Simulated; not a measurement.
# CH3F2In: a short trajectory

What does CH3F2In do in its first 20 fs at constant energy, with the temperature set to 700 K?

Program: an electronic-structure code, Gaussian basis. Level of theory: r2SCAN/def2-SVP with D3(BJ) with three-body dispersion. These are calculated values, not measurements.

**1. The geometry**

The geometry comes from an earlier relaxation with PBE0-D4 in a triple-zeta def2 set; it is a stationary point, not always the lowest conformer. In takes the def2 core potential; no spin-orbit term is included.

7 atoms, charge 0, spin multiplicity 1.

Atoms are counted from 1 here; the program's logs count them from 0.

Bond lengths: F1–C2 1.371 Å, C2–F3 1.371 Å, C2–In4 2.215 Å, C2–H5 1.095 Å, In4–H6 1.723 Å, In4–H7 1.718 Å. Angles: F1–C2–F3 107.0°, F1–C2–In4 109.5°, F1–C2–H5 106.7°, F3–C2–In4 109.5°, F3–C2–H5 106.6°, In4–C2–H5 117.1°, C2–In4–H6 118.8°, C2–In4–H7 116.9°, H6–In4–H7 124.3°.

Coordinates:

```xyz
7
CH3F2In
F     0.0913   -1.7794    0.6916
C     0.5709   -0.4966    0.6205
F     1.8245   -0.5683    0.0691
In   -0.7453    0.7118   -0.6887
H     0.7012   -0.1525    1.6523
H    -1.5046    2.1145   -0.0370
H    -0.9380    0.1705   -2.3078
```

**2. The run**

in.yaml reads:

```yaml
crystal:
  periodic: [false, false, false]
  atoms:
    - {symbol: F, position_ang: [0.091267, -1.779396, 0.691588]}
    - {symbol: C, position_ang: [0.570940, -0.496628, 0.620479]}
    - {symbol: F, position_ang: [1.824522, -0.568250, 0.069141]}
    - {symbol: In, position_ang: [-0.745252, 0.711803, -0.688685]}
    - {symbol: H, position_ang: [0.701165, -0.152507, 1.652313]}
    - {symbol: H, position_ang: [-1.504625, 2.114511, -0.036992]}
    - {symbol: H, position_ang: [-0.938026, 0.170477, -2.307834]}
basis:
  gaussian: {orbitals: def2-SVP}
hamiltonian: {xc: {name: r2SCAN}, dispersion: d3bjatm}
md: {timestep: 1 fs, n_steps: 20, ensemble: nve, temperature: 700, initial_velocities: maxwell_boltzmann, seed: 355}
```

On the command line:

```console
$ dft run in.yaml --threads 2 --pin off --events-out ev --progress --plain --max-ram 4352MiB
```

Output, shortened:

```text
Functional definition: r2SCAN
  name "r2SCAN"
  cite "Furness, Kaplan, Ning, Perdew & Sun, J. Phys. Chem. Lett. 11, 8208 (2020) doi:10.1021/acs.jpclett.0c02405"
  cite "Furness, Kaplan, Ning, Perdew & Sun, J. Phys. Chem. Lett. 11, 9248 (2020) doi:10.1021/acs.jpclett.0c03077"
  parent r2scan
[...]
944 factors; their error is unknown
[...]
mean field -11685.67481402 eV, -429.4406285804 hartree, gradient 4.7e-5 eV, S^2 0.000000; 0 other end points of the search recorded, 0 dependent functions left out
[...]
reference -11685.67482836 eV, -429.4406291073 hartree; 24, 24 occupied and 59, 59 virtual orbitals, 944 factors
md step     0: t =     0.00 fs  T =   700.0 K  F+E_penalty+E_count = -11685.70077613 eV  E_kin = 0.452410 eV  conserved = -11685.24836614 eV  (25 SCF iters)
[...]
md step     5: t =     5.00 fs  T =   271.6 K  F+E_penalty+E_count = -11685.41718141 eV  E_kin = 0.175526 eV  conserved = -11685.24165533 eV  (29 SCF iters)
[...]
md step    10: t =    10.00 fs  T =   568.6 K  F+E_penalty+E_count = -11685.61253047 eV  E_kin = 0.367455 eV  conserved = -11685.24507549 eV  (28 SCF iters)
[...]
md step    15: t =    15.00 fs  T =   317.0 K  F+E_penalty+E_count = -11685.44486875 eV  E_kin = 0.204869 eV  conserved = -11685.23999957 eV  (29 SCF iters)
[...]
md step    19: t =    19.00 fs  T =   530.1 K  F+E_penalty+E_count = -11685.58703578 eV  E_kin = 0.342623 eV  conserved = -11685.24441228 eV  (29 SCF iters)
[...]
md step    20: t =    20.00 fs  T =   535.5 K  F+E_penalty+E_count = -11685.59034946 eV  E_kin = 0.346115 eV  conserved = -11685.24423431 eV  (28 SCF iters)
Total energy: -11685.59036370 eV, -429.4375250884 hartree
Atom 0 at     0.121065    -1.842572     0.692745 Å, force     0.027743     0.447013    -0.153413 eV/Å
Atom 1 at     0.519719    -0.520115     0.683581 Å, force     0.352929    -0.646605     0.493315 eV/Å
Atom 2 at     1.776648    -0.506836     0.028664 Å, force    -0.966718     0.244924     0.864102 eV/Å
Atom 3 at    -0.739411     0.716072    -0.688028 Å, force     0.362243    -0.587337    -0.481777 eV/Å
Atom 4 at     0.620232    -0.258147     1.794996 Å, force     0.394410     0.036747    -1.252046 eV/Å
Atom 5 at    -1.053996     2.359794    -0.357577 Å, force    -0.139996     0.220505     0.057582 eV/Å
Atom 6 at    -1.021986    -0.142391    -2.215585 Å, force    -0.030611     0.284753     0.472238 eV/Å
Dipole moment:    -0.300876     0.352892     0.149902 e Å
```

It took 47 s on 2 threads of Arm Neoverse V2, shared host.

**3. The trajectory**

Every 1 steps, with energies from the start:

```csv
time (fs),T (K),potential (meV),conserved (meV),In4–H7 (Å)
0.0,700,0.0,0.00,1.718
1.0,636,44.9,3.37,1.783
2.0,513,127.9,7.18,1.843
3.0,410,195.1,7.37,1.891
4.0,336,241.3,6.15,1.927
5.0,272,283.6,6.71,1.946
6.0,224,315.8,8.33,1.950
7.0,227,314.9,9.28,1.937
8.0,301,266.5,8.72,1.908
9.0,432,179.6,6.51,1.864
10.0,569,88.2,3.29,1.809
11.0,640,39.6,1.01,1.747
12.0,606,63.0,1.97,1.682
13.0,493,139.1,5.21,1.623
14.0,377,216.3,7.52,1.579
15.0,317,255.9,8.37,1.557
16.0,332,245.2,7.60,1.564
17.0,403,197.8,5.55,1.596
18.0,481,145.5,4.12,1.648
19.0,530,113.7,3.95,1.710
20.0,536,110.4,4.13,1.775
```

Positions (Å) and forces (eV/Å) at 20.0 fs:

```xyz
7

F     0.121   -1.843    0.693    0.028    0.447   -0.153
C     0.520   -0.520    0.684    0.353   -0.647    0.493
F     1.777   -0.507    0.029   -0.967    0.245    0.864
In   -0.739    0.716   -0.688    0.362   -0.587   -0.482
H     0.620   -0.258    1.795    0.394    0.037   -1.252
H    -1.054    2.360   -0.358   -0.140    0.221    0.058
H    -1.022   -0.142   -2.216   -0.031    0.285    0.472
```

**4. Results**

| quantity | value |
| --- | --- |
| length | 20 steps of 1.0 fs |
| temperature, first and last frame | 700, 536 K |
| temperature, second half | mean 480 K, from 317 to 640 K |
| swing of the potential | 316 meV |
| largest change of the conserved energy | 9.28 meV |
| range of In4–H7 | 1.557 to 1.950 Å |

From 700 K at the start the temperature swings between 224 and 700 K: with 7 atoms it has no steady value yet; starting near a minimum, about half of the kinetic energy flows into the potential. The conserved energy moves by 9.28 meV, 2.9 % of the potential's swing, so the step is short enough for this stretch. In4–H7 swings most, by 0.39 Å; no bond breaks. A run of 20 fs gives no averages.
